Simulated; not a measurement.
# InAs: N on a As site, part 2 of 3

Aim: put N on a As site into a supercell of InAs (P6_3mc host), relax it, and see where its spin, its levels and any extra charge sit.

DFT PBE, scalar-relativistic, plane waves, PAW.

## Step 3: Relaxing the defect cell

Atoms within 3.2 Å of the site are nudged at random by about 0.03 Å, and the nearest get small starting moments, so that symmetry and spin can break.

Edit input.yaml of step 2 so:

```diff
@@ -6,3 +6,3 @@
   atoms:
-    - { symbol: In, position: [0.416961, 0.083627, 0.0] }
+    - { symbol: In, position: [0.4131779356, 0.0835359656, -0.0017788944], spin: 0.5 }
     - { symbol: In, position: [0.916961, 0.583627, 0.0] }
@@ -18,6 +18,6 @@
     - { symbol: In, position: [0.583628, 0.750294, 0.833333] }
-    - { symbol: In, position: [0.833627, 0.166961, 0.0] }
+    - { symbol: In, position: [0.8374535117, 0.1681355228, -0.0003423428], spin: 0.5 }
     - { symbol: In, position: [0.333627, 0.666961, 0.0] }
     - { symbol: In, position: [0.16696, 0.000294, 0.166667] }
-    - { symbol: In, position: [0.66696, 0.500294, 0.166667] }
+    - { symbol: In, position: [0.6679541141, 0.5006342508, 0.1673333604], spin: 0.5 }
     - { symbol: In, position: [0.500294, 0.833628, 0.333333] }
@@ -28,5 +28,5 @@
     - { symbol: In, position: [0.66696, 0.000294, 0.666667] }
-    - { symbol: In, position: [0.500294, 0.333628, 0.833333] }
+    - { symbol: In, position: [0.50455702, 0.3358957454, 0.8366250202], spin: 0.5 }
     - { symbol: In, position: [0.000294, 0.833628, 0.833333] }
-    - { symbol: As, position: [0.604123, 0.270789, 0.0] }
+    - { symbol: "N", position: [0.6040818376, 0.2751891049, 0.0022430964], spin: 0.5 }
     - { symbol: As, position: [0.104123, 0.770789, 0.0] }
@@ -54,2 +54,4 @@
     - { symbol: As, position: [0.187456, 0.02079, 0.833333] }
+magnetization:
+  spin_polarized: true
 basis:
@@ -67,5 +69,10 @@
   stress: false
-  eigenvalues: true
+  eigenvalues: false
   bader: false
-  write_density: true
+  write_density: false
   volumetric_format: npy
+  populations: true
+relax:
+  adjacent_minimum: "off"
+  max_steps: 30
+  f_tol: 0.05
```

Launch:

```sh
> dft run input.yaml --threads 8 --pin off --max-ram 16384MiB --backend cpu --events-out ev --progress --plain --runs-dir out
```

Output:

```text
settings of this run that can trade accuracy for cost: output.eigenvalues: false. Do not mix this run's numbers with those of runs without the same settings; the input reference describes each key
Warning: RAYON_NUM_THREADS=8 ignored (pool sized by the plan → 8); use --threads N
Engine: dft, x86_64-unknown-linux-gnu
[... 2 set-up lines as earlier in the session ...]
Pseudopotential: N, paw, valence charge 5, recommended cutoff 420 eV (normal), N.paw
[... 2 set-up lines as earlier in the session ...]
  parameter kappa = 0.804
  parameter beta = 0.06672455060314922
  exchange = pbe_x(kappa = kappa, mu = beta*pi^2/3)
  correlation = pbe_c(beta = beta)
Crystal: 48 atoms, lattice volume = 1369.369 Å³
Basis set: ecut = 420 eV, 26801 PW (Γ), exchange–correlation on 144×144×200 points (8 copies of the dense FFT grid, shifted against one another)
Bands: 399, of which v1, the nominal top of the filled ones, is band 331 counted from 1 (330 counted from 0)
Symmetry: 1 space group operations
Space group: P1 (ITA 1), of the structure as read, at distance tolerance 1.1e-4 Å
Magnetic group: BNS 1.1 (UNI 1), of the structure as read, at distance tolerance 1.1e-4 Å
k-points: 1
Non-local potential: In, projectors of the file, l = 0: 2, l = 1: 2, l = 2: 2, l = 3: 2
Non-local potential: N, projectors of the file, l = 0: 2, l = 1: 2, l = 2: 1
Non-local potential: As, projectors of the file, l = 0: 2, l = 1: 2, l = 2: 3, l = 3: 1
PAW form: soft (Blöchl's): semilocal exchange-correlation on the pseudo side does not see the compensation charge
PAW one-centre angular grid: In, 590 points (default); XC on 64 Gauss nodes
PAW one-centre angular grid: N, 110 points (default); XC on 64 Gauss nodes
PAW one-centre angular grid: As, 590 points (default); XC on 64 Gauss nodes
Initial density: superposition of atomic densities (chi_scale 0.1, normalization cell, long waves kept (reshape's long-wave potential 0.35 eV rms))
Starting moments: Σ|m| = 2.5 μB on 5 of 48 sites
Initial wavefunctions: pseudopotential atomic-orbital guess
Functional: x = pbe(κ = 0.804, μ = 0.2195149727645171), c = pbe(β = 0.06672455060314922)
SCF iter   1: F=—  HF=-246439.477158 eV  |F-HF|=—  |Δ(HF+E_count)|=         —  Δρ=2.26e-2 (↑2.00e-2 ↓2.26e-2)  dr2=6.00e1  dr2_m=6.87e-1  M=1.999 μB ∫|m|=2.039 μB  β_m=0.30  ethr=3.10e-3  ⟨swp⟩=6.0  Hψ=3120  notcnv=0  defer=10
preconditioner: auto → Kerker (q_TF=auto, 2.417 Å⁻¹)  [metal: Δε(μ)=0.001 eV  Ē_g=13.361 eV  σ=0.050 eV  W_gap=0.01  n_scr=316 (ndim 8)  ℏωp=20.9 eV  f_vac=0.030  D(μ)=22.61/eV (n_scr^D=112)]
spin=Collinear: Kerker preconditioning applied to the charge; magnetization (m = ρ↑ − ρ↓) channel mixes plain (no charge-response kernel on spin).
SCF iter   2: F=—  HF=-246434.418721 eV  |F-HF|=—  |Δ(HF+E_count)|=    5.06e0  Δρ=1.41e-2 (↑1.41e-2 ↓1.26e-2)  dr2=1.93e1  dr2_m=3.48e-1  M=1.999 μB ∫|m|=2.038 μB  β_m=0.30  ethr=3.10e-3  ⟨swp⟩=2.0  Hψ=1123  notcnv=0  defer=115
SCF iter   3: F=—  HF=-246431.953563 eV  |F-HF|=—  |Δ(HF+E_count)|=    2.47e0  Δρ=9.12e-3 (↑9.12e-3 ↓8.18e-3)  dr2=8.80e0  dr2_m=1.58e-1  M=1.996 μB ∫|m|=2.094 μB  β_m=0.30  ethr=2.91e-3  ⟨swp⟩=2.0  Hψ=927  notcnv=0  defer=119
SCF iter   4: F=—  HF=-246430.600838 eV  |F-HF|=—  |Δ(HF+E_count)|=    1.35e0  Δρ=4.11e-3 (↑3.79e-3 ↓4.11e-3)  dr2=1.27e0  dr2_m=9.43e-2  M=1.844 μB ∫|m|=2.052 μB  β_m=0.30  ethr=1.33e-3  ⟨swp⟩=2.5  Hψ=882  notcnv=0  defer=122
SCF iter   5: F=—  HF=-246430.548202 eV  |F-HF|=—  |Δ(HF+E_count)|=   5.26e-2  Δρ=3.02e-3 (↑2.56e-3 ↓3.02e-3)  dr2=4.83e-1  dr2_m=6.09e-2  M=1.747 μB ∫|m|=1.997 μB  β_m=0.30  ethr=1.91e-4  ⟨swp⟩=3.0  Hψ=1594  notcnv=0  defer=122
SCF iter   6: F=—  HF=-246430.596611 eV  |F-HF|=—  |Δ(HF+E_count)|=   4.84e-2  Δρ=2.41e-3 (↑2.41e-3 ↓1.90e-3)  dr2=2.39e-1  dr2_m=3.15e-2  M=1.780 μB ∫|m|=2.039 μB  β_m=0.30  ethr=7.29e-5  ⟨swp⟩=2.0  Hψ=881  notcnv=0  defer=122
SCF iter   7: F=—  HF=-246430.592261 eV  |F-HF|=—  |Δ(HF+E_count)|=   4.35e-3  Δρ=1.72e-3 (↑1.32e-3 ↓1.72e-3)  dr2=5.80e-2  dr2_m=2.17e-2  M=1.738 μB ∫|m|=2.018 μB  β_m=0.30  ethr=3.60e-5  ⟨swp⟩=2.0  Hψ=1352  notcnv=0  defer=122
SCF iter   8: F=—  HF=-246430.596931 eV  |F-HF|=—  |Δ(HF+E_count)|=   4.67e-3  Δρ=1.25e-3 (↑1.25e-3 ↓1.04e-3)  dr2=3.35e-2  dr2_m=1.23e-2  M=1.753 μB ∫|m|=2.038 μB  β_m=0.30  ethr=8.76e-6  ⟨swp⟩=2.0  Hψ=1425  notcnv=0  defer=122
Mixer restart at iter 8: flushing history
spin-set hold released at iteration 8 (site moments contracting): the magnetisation degrees of freedom join the quasi-Newton model from the next iteration; the mixer history was flushed
SCF iter   9: F=—  HF=-246430.602456 eV  |F-HF|=—  |Δ(HF+E_count)|=   5.52e-3  Δρ=9.89e-4 (↑8.76e-4 ↓9.89e-4)  dr2=1.97e-2  dr2_m=8.78e-3  M=1.737 μB ∫|m|=2.031 μB  β_m=0.65  ethr=5.07e-6  ⟨swp⟩=2.0  Hψ=772  notcnv=0  defer=122
preconditioner: auto → Resta (q_TF=auto, 2.417 Å⁻¹)  ε∞=3.3  [insulator: Δε(μ)=0.078 eV  Ē_g=13.722 eV  σ=0.050 eV  W_gap=0.72  n_scr=316 (ndim 8)  ℏωp=20.9 eV  f_vac=0.096  D(μ)=20.26/eV (n_scr^D=102)  ε∞_Penn≈3.3]
spin=Collinear: Resta preconditioning applied to the charge; magnetization (m = ρ↑ − ρ↓) channel mixes plain (no charge-response kernel on spin).
SCF iter  10: F=—  HF=-246430.616717 eV  |F-HF|=—  |Δ(HF+E_count)|=   1.43e-2  Δρ=1.01e-3 (↑1.01e-3 ↓4.50e-4)  dr2=5.12e-2  dr2_m=1.45e-3  M=1.735 μB ∫|m|=2.035 μB  β_m=0.56  ethr=2.97e-6  ⟨swp⟩=2.5  Hψ=880  notcnv=0  defer=122
SCF iter  11: F=—  HF=-246430.615460 eV  |F-HF|=—  |Δ(HF+E_count)|=   1.26e-3  Δρ=3.46e-4 (↑1.96e-4 ↓3.46e-4)  dr2=1.52e-3  dr2_m=8.34e-4  M=1.693 μB ∫|m|=1.999 μB  β_m=0.75  ethr=2.97e-6  ⟨swp⟩=2.5  Hψ=994  notcnv=0  defer=122
SCF iter  12: F=—  HF=-246430.616904 eV  |F-HF|=—  |Δ(HF+E_count)|=   1.44e-3  Δρ=1.52e-4 (↑1.01e-4 ↓1.52e-4)  dr2=2.61e-4  dr2_m=1.83e-4  M=1.657 μB ∫|m|=1.946 μB  β_m=0.72  ethr=2.29e-7  ⟨swp⟩=2.5  Hψ=1475  notcnv=0  defer=122
SCF iter  13: F=—  HF=-246430.617084 eV  |F-HF|=—  |Δ(HF+E_count)|=   1.80e-4  Δρ=6.32e-5 (↑6.23e-5 ↓6.32e-5)  dr2=1.86e-5  dr2_m=4.66e-5  M=1.631 μB ∫|m|=1.906 μB  β_m=0.86  ethr=3.94e-8  ⟨swp⟩=3.0  Hψ=1355  notcnv=0  defer=122
SCF iter  14: F=—  HF=-246430.617173 eV  |F-HF|=—  |Δ(HF+E_count)|=   8.89e-5  Δρ=3.15e-5 (↑2.38e-5 ↓3.15e-5)  dr2=1.14e-5  dr2_m=8.38e-6  M=1.600 μB ∫|m|=1.862 μB  β_m=0.93  ethr=2.80e-9  ⟨swp⟩=4.0  Hψ=2133  notcnv=0
SCF iter  15: F=—  HF=-246430.617197 eV  |F-HF|=—  |Δ(HF+E_count)|=   2.37e-5  Δρ=1.65e-5 (↑1.19e-5 ↓1.65e-5)  dr2=9.93e-6  dr2_m=2.11e-6  M=1.582 μB ∫|m|=1.836 μB  β_m=0.86  ethr=1.72e-9  ⟨swp⟩=3.0  Hψ=2121  notcnv=0
SCF iter  16: F=-246430.617200 eV  HF=-246430.617200 eV  |F-HF|=2.73e-7  |Δ(HF+E_count)|=   3.66e-6  Δρ=6.60e-6 (↑5.21e-6 ↓6.60e-6)  dr2=1.04e-6  dr2_m=3.57e-7  M=1.571 μB ∫|m|=1.821 μB  ethr=1.50e-9  ⟨swp⟩=3.0  Hψ=2121  notcnv=0
SCF 1 converged in 16 iterations: F = -246430.617200 eV  dr2 = 1.04e-6
relax step   1: F+E_penalty+E_count = -246430.61720050 eV  Δ(F+E_penalty+E_count) = +0.000e0 eV  max|allowed force component| = 1.908e0 eV/Å  Δτ_max = 0.0000 Å  (16 SCF iters, dr2 threshold 6.25e-5 eV, accepted)
[... 17 lines left out ...]
relax step   2: F+E_penalty+E_count = -246431.89886848 eV  Δ(F+E_penalty+E_count) = -1.282e0 eV  max|allowed force component| = 1.321e0 eV/Å  Δτ_max = 0.1984 Å  (10 SCF iters, dr2 threshold 1.00e-4 eV, accepted)
[... 23 lines left out ...]
relax step   3: F+E_penalty+E_count = -246432.59480366 eV  Δ(F+E_penalty+E_count) = -6.959e-1 eV  max|allowed force component| = 2.473e-1 eV/Å  Δτ_max = 0.1949 Å  (14 SCF iters, dr2 threshold 1.00e-4 eV, accepted)
[... 18 lines left out ...]
relax step   4: F+E_penalty+E_count = -246432.69390474 eV  Δ(F+E_penalty+E_count) = -9.910e-2 eV  max|allowed force component| = 1.708e-1 eV/Å  Δτ_max = 0.1340 Å  (11 SCF iters, dr2 threshold 3.82e-6 eV, accepted)
[... 14 lines left out ...]
relax step   5: F+E_penalty+E_count = -246432.72942735 eV  Δ(F+E_penalty+E_count) = -3.552e-2 eV  max|allowed force component| = 3.544e-2 eV/Å  Δτ_max = 0.0507 Å  (10 SCF iters, accepted)
SCF converged after 10 iterations
Magnetization: 0.0006 μB (331.0003 up, 330.9997 down)
Absolute magnetization: 0.0007 μB (∫|ρ↑−ρ↓|, with the PAW one-centre terms)
Spin contamination: 0.0000 ħ² per cell (⟨S²⟩ above its minimum at these occupations)
Per-site moments (μB) at R_I (Å): [(4.3926644326669907e-7, 0.920216837673135), (5.313649802965664e-7, 1.0855110729900284), (8.467582517910019e-7, 1.0901892351876845), (8.937472447624988e-7, 1.090542878921653), (6.582483350363319e-7, 1.0910192391893323), (7.731176009648939e-7, 1.0899014826715239), (9.646271447910837e-7, 1.088656637201216), (9.646615669315422e-7, 1.0887085263317078), (6.613486780807105e-7, 1.0908684678569276), (7.693348540422642e-7, 1.0899523304500651), (8.906261347895019e-7, 1.0906019374304883), (8.473534514844414e-7, 1.090252109601451), (4.055327437860274e-7, 0.9181239075946759), (6.828218812374824e-7, 1.080050173688717), (1.7020301348858814e-7, 1.0947564501261968), (3.1363592019822394e-7, 0.9269063568433783), (3.977476195828678e-7, 1.096020088194468), (8.366073180035744e-7, 1.085214428250431), (2.863559895747085e-7, 1.0911311666327792), (2.836495648766982e-7, 1.0910700817111516), (3.998392432143097e-7, 1.0958753321810826), (8.411242044483308e-7, 1.0851891579464177), (3.177937770881063e-7, 0.9260145513137591), (1.7203572422895366e-7, 1.0946072843437469), (1.6742216983927865e-5, 0.9181239075946759), (1.3400921659933859e-5, 1.080050173688717), (1.3879323289213495e-5, 1.0947564501261968), (1.3860657529332371e-5, 1.0992239845931038), (1.0413030746902686e-5, 1.096020088194468), (1.260505678471602e-5, 1.085214428250431), (1.4868955405305367e-5, 1.0911311666327792), (1.4874847734451391e-5, 1.0910700817111516), (1.0395344019531647e-5, 1.0958753321810826), (1.2614542220521918e-5, 1.0851891579464177), (1.3877290859537779e-5, 1.0992948752273854), (1.3832698668921051e-5, 1.0946072843437469), (1.8602137170250397e-5, 1.0857482160335339), (1.7825263192914236e-5, 1.102490024087808), (1.5503668485191407e-5, 1.090542878921653), (1.668178980295661e-5, 1.0901892351876845), (1.8901863738399865e-5, 1.0899014826715239), (1.885760625415057e-5, 1.0910192391893323), (1.6896044635357444e-5, 1.0887085263317078), (1.6878405244165312e-5, 1.088656637201216), (1.8927243986569836e-5, 1.0899523304500651), (1.8848045569178625e-5, 1.0908684678569276), (1.670888176591597e-5, 1.090252109601451), (1.5504819456184406e-5, 1.0906019374304883)]
Free energy (F): -246432.729427 eV
Harris-Foulkes:  -246432.729427 eV  (|F-HF|=5.09e-8)
Internal energy: -246432.684613 eV  (E = F + TS)
E sigma→0 (E₀):  -246432.707020 eV
Entropy (-TS):   -0.044814 eV (-0.934 meV/atom)
Fermi energy:    7.265892 eV
--- Per-component energies (eV) ---
  E_band       = -7554.368652
  E_kinetic    = 8318.415946
  E_local      = -78118.481959  (includes V_loc(G=0)·N_el)
  E_nonlocal   = -6566.424066
  E_hartree    = 37526.135292
  E_xc         = -7039.141463
  E_vxc        = -4268.877014  (∫ρ·V_xc dr)
  E_paw        = -142059.682436  (= ΣΔE_a)
  E_vpaw       = -1971.270087  (= ΣTr[D̂ρ^β])
  E_aug_tail   = 0.000896  (compensation charges beyond the density's cutoff)
  E_ewald      = -58493.506824
  E_smearing   = -0.044814  (= −TS)
  E_closure    = -0.000000  (closes the sum)
  Σ components = -246432.729427   (vs F -246432.729427, Δ=0.00e0)
--- Forces (eV/Å), atoms counted from 1 ---
  atom   1  In    -0.00445842     0.00172487    -0.03543971
  atom   2  In    -0.02837787     0.01719218    -0.01435612
  atom   3  In    -0.00860095     0.02102175     0.00112765
  atom   4  In    -0.00891184     0.00095000     0.00402537
  atom   5  In    -0.01660501     0.00794995    -0.00370465
  atom   6  In    -0.02517241     0.02473067     0.00060490
  atom   7  In    -0.01412800     0.00950768    -0.00009750
  atom   8  In    -0.01533839     0.00881771    -0.00007371
  atom   9  In    -0.01167916     0.01173061    -0.00435014
  atom  10  In    -0.03314747     0.01126472    -0.00131779
  atom  11  In    -0.00537045     0.00814169     0.00426020
  atom  12  In    -0.02242204    -0.00167515    -0.00069565
  atom  13  In    -0.01396604     0.00754225     0.00704861
  atom  14  In     0.01004392    -0.00544422     0.03469610
  atom  15  In     0.01568851    -0.01000215     0.00155772
  atom  16  In     0.03076762    -0.00473883     0.00049033
  atom  17  In     0.01275073    -0.00021341    -0.01041416
  atom  18  In     0.00956011    -0.01334995     0.01069040
  atom  19  In     0.01689072    -0.00566725    -0.00651947
  atom  20  In     0.01137755    -0.01406028    -0.00658173
  atom  21  In     0.00427444    -0.00954532    -0.01038846
  atom  22  In     0.01547703    -0.00273127     0.01297151
  atom  23  In     0.02004107    -0.03226974     0.00334926
  atom  24  In     0.01437407    -0.00947481     0.00018030
  atom  25  N      0.00705990     0.00566709     0.01458436
  atom  26  As     0.00345702    -0.00285159     0.00623382
  atom  27  As    -0.00201476     0.01277008    -0.01141279
  atom  28  As    -0.01758288     0.01039155    -0.01943323
  atom  29  As    -0.00061147     0.00469826     0.01243900
  atom  30  As    -0.00362446     0.01100274     0.00201713
  atom  31  As    -0.01283484     0.00061880    -0.00110494
  atom  32  As    -0.00603528     0.01062313    -0.00096301
  atom  33  As    -0.00240148    -0.00154530     0.01318302
  atom  34  As    -0.01160717    -0.00340802     0.00232217
  atom  35  As    -0.01788210     0.00986528    -0.02079205
  atom  36  As    -0.01083096    -0.00387491    -0.01182287
  atom  37  As     0.01948364    -0.01148048    -0.00283159
  atom  38  As     0.00525475    -0.00270817    -0.02539942
  atom  39  As     0.00730572    -0.00523173     0.00262899
  atom  40  As     0.00356427    -0.00002002     0.01965316
  atom  41  As     0.01293476    -0.01217175     0.00004883
  atom  42  As     0.01367622    -0.00933388    -0.00601100
  atom  43  As     0.01187449    -0.00384332     0.00851677
  atom  44  As     0.00835456    -0.00787905     0.00951766
  atom  45  As     0.01720882    -0.00674314    -0.00128306
  atom  46  As     0.01341983    -0.00733139    -0.00787051
  atom  47  As     0.00111292    -0.00348436     0.02274093
  atom  48  As     0.00762997    -0.00511671     0.00795576
  max |Σ_I F_I| component: 2.08e-5 eV/Å
--- Relaxed structure (5 steps of the walk, 5 accepted, 0 SCFs on fresh bases) ---
  F+E_penalty+E_count = -246432.72942735 eV   max|allowed force component| = 3.544e-2 eV/Å
  atoms:
    - { symbol: In, position: [0.4457175912183367, 0.11364303807707732, 5.266377670147537e-5] }
    - { symbol: In, position: [0.9242511051979942, 0.587820104522909, -2.256913435925989e-5] }
    - { symbol: In, position: [0.7560747448998482, 0.9115907825867866, 0.1659711716164233] }
    - { symbol: In, position: [0.24729224915653347, 0.4161539482839293, 0.16288369203916753] }
    - { symbol: In, position: [0.08189040438957249, 0.746822152607879, 0.3287201650146183] }
    - { symbol: In, position: [0.5870692324705071, 0.24820691466284106, 0.3333356412268639] }
    - { symbol: In, position: [0.419520677179123, 0.5801654002180678, 0.5006235212471342] }
    - { symbol: In, position: [0.9188904188781386, 0.07956945227614731, 0.49943019527013555] }
    - { symbol: In, position: [0.7531888207338475, 0.41802436577474966, 0.6712722227065264] }
    - { symbol: In, position: [0.2537759555623338, 0.9149408658394775, 0.6667437313783123] }
    - { symbol: In, position: [0.08447666323402045, 0.2532550155399603, 0.837185424613577] }
    - { symbol: In, position: [0.5901961920611836, 0.7456702792980487, 0.8340800702085204] }
    - { symbol: In, position: [0.7939689800440749, 0.18137684700704643, 0.00012098373744398594] }
    - { symbol: In, position: [0.33723746582464753, 0.6814210326196705, 0.00010234453277772892] }
    - { symbol: In, position: [0.1673502176986358, 0.010997353066769348, 0.1645843216288577] }
    - { symbol: In, position: [0.6530609585711552, 0.46724563769681904, 0.1410691844447508] }
    - { symbol: In, position: [0.49490708441038034, 0.8277299931805813, 0.3280644556251393] }
    - { symbol: In, position: [-0.0020919619384641075, 0.3330376401719674, 0.33355392810096185] }
    - { symbol: In, position: [0.830814403260584, 0.6622956940683751, 0.49648100668953254] }
    - { symbol: In, position: [0.3344624540758435, 0.16596845067055196, 0.5038830337896751] }
    - { symbol: In, position: [0.16700006103735057, 0.4998494368154172, 0.6721735838835845] }
    - { symbol: In, position: [0.6644529492986045, -0.00043133385262623296, 0.6667190573760636] }
    - { symbol: In, position: [0.5121486650521205, 0.32630944454230565, 0.8592513946528174] }
    - { symbol: In, position: [0.0029361840252173513, 0.8464989735825984, 0.8357581042336683] }
    - { symbol: N, position: [0.6022579198665623, 0.27180849434869137, 6.48351137616382e-5] }
    - { symbol: As, position: [0.10649650947850736, 0.7769300238076152, 0.00017732597190014965] }
    - { symbol: As, position: [0.932172222335243, 0.10654980221548566, 0.1619196913787301] }
    - { symbol: As, position: [0.43762673702239097, 0.5967943511254487, 0.15809113397535965] }
    - { symbol: As, position: [0.2680156052465076, 0.9383123477365174, 0.33044194644965014] }
    - { symbol: As, position: [0.7662274703392694, 0.43363565809319754, 0.32475007317688587] }
    - { symbol: As, position: [0.6030896817790122, 0.7688506353094131, 0.49867983033221874] }
    - { symbol: As, position: [0.10450269322878379, 0.27028370615883895, 0.5015496798722495] }
    - { symbol: As, position: [0.937721000715741, 0.6079466131117038, 0.6698321897518452] }
    - { symbol: As, position: [0.4416266044328924, 0.1090327152479316, 0.6755637796331118] }
    - { symbol: As, position: [0.2796584100518811, 0.4387910063412285, 0.8421063769427255] }
    - { symbol: As, position: [0.7704311338624202, 0.9447238878409587, 0.8383079489421044] }
    - { symbol: As, position: [0.005709903555553397, 0.349731646862966, 4.7409568867951e-5] }
    - { symbol: As, position: [0.5261829554612987, 0.8699776617515529, 3.224041084456952e-5] }
    - { symbol: As, position: [0.36025769040973205, 0.19123059101746664, 0.16224660839501778] }
    - { symbol: As, position: [0.8456103737262455, 0.6744527794815101, 0.16158310044377613] }
    - { symbol: As, position: [0.685572902740851, 0.01590817630774724, 0.33175374408092934] }
    - { symbol: As, position: [0.18682748938880958, 0.5188850173943287, 0.33295305422912336] }
    - { symbol: As, position: [0.020793774673718124, 0.8494374220878049, 0.4987803382147712] }
    - { symbol: As, position: [0.5219957680596284, 0.35066715065140647, 0.501305945878911] }
    - { symbol: As, position: [0.35393338827097864, 0.684252858469732, 0.6683546771955511] }
    - { symbol: As, position: [0.8539329021141087, 0.18594101089084403, 0.6671641319062903] }
    - { symbol: As, position: [0.6839886807639768, 0.5128405505598916, 0.8384454336804821] }
    - { symbol: As, position: [0.198036085134294, 0.028945993430368855, 0.8378914155959978] }
--- Löwdin populations: 48 sites ---
  site symbol       q [e]    m [muB]
     0     In     12.5706    -0.0000
     1     In     12.7306    -0.0000
     2     In     12.7277    -0.0000
     3     In     12.7281    -0.0000
     4     In     12.7243    -0.0000
     5     In     12.7226    -0.0000
     6     In     12.7208    -0.0000
     7     In     12.7208    -0.0000
     8     In     12.7244    -0.0000
     9     In     12.7226    -0.0000
    10     In     12.7282    -0.0000
    11     In     12.7276    -0.0000
    12     In     12.5778    -0.0000
    13     In     12.7240    -0.0000
    14     In     12.7199    -0.0000
    15     In     12.5814    -0.0000
    16     In     12.7263    -0.0000
    17     In     12.7250    -0.0000
    18     In     12.7194    -0.0000
    19     In     12.7194    -0.0000
    20     In     12.7263    -0.0000
    21     In     12.7249    -0.0000
    22     In     12.5809    -0.0000
    23     In     12.7199    -0.0000
    24      N      5.7871     0.0000
    25     As     15.2382     0.0000
    26     As     15.2410     0.0000
    27     As     15.2415     0.0000
    28     As     15.2446     0.0000
    29     As     15.2506     0.0000
    30     As     15.2406     0.0000
    31     As     15.2406     0.0000
    32     As     15.2446     0.0000
    33     As     15.2507     0.0000
    34     As     15.2415     0.0000
    35     As     15.2411     0.0000
    36     As     15.2308     0.0000
    37     As     15.2398     0.0000
    38     As     15.2477     0.0000
    39     As     15.2385     0.0000
    40     As     15.2361     0.0000
    41     As     15.2371     0.0000
    42     As     15.2392     0.0000
    43     As     15.2392     0.0000
    44     As     15.2361     0.0000
    45     As     15.2371     0.0000
    46     As     15.2386     0.0000
    47     As     15.2477     0.0000
  spilling = 0.001324 (of n_electrons = 662.000000)
settings of this run that can trade accuracy for cost: output.eigenvalues: false. Do not mix this run's numbers with those of runs without the same settings; the input reference describes each key
```

It took 30 s on 8 threads of AMD EPYC 9R45 (Zen 5), shared host; peak memory 3.1 GiB.

| step | energy from step 1 (eV) | largest force component (eV/Å) |
| --- | --- | --- |
| 1 | 0.000 | 1.908 |
| 2 | -1.282 | 1.321 |
| 3 | -1.978 | 0.247 |
| 4 | -2.077 | 0.171 |
| 5 | -2.112 | 0.035 |

[end of part 2 of 3]
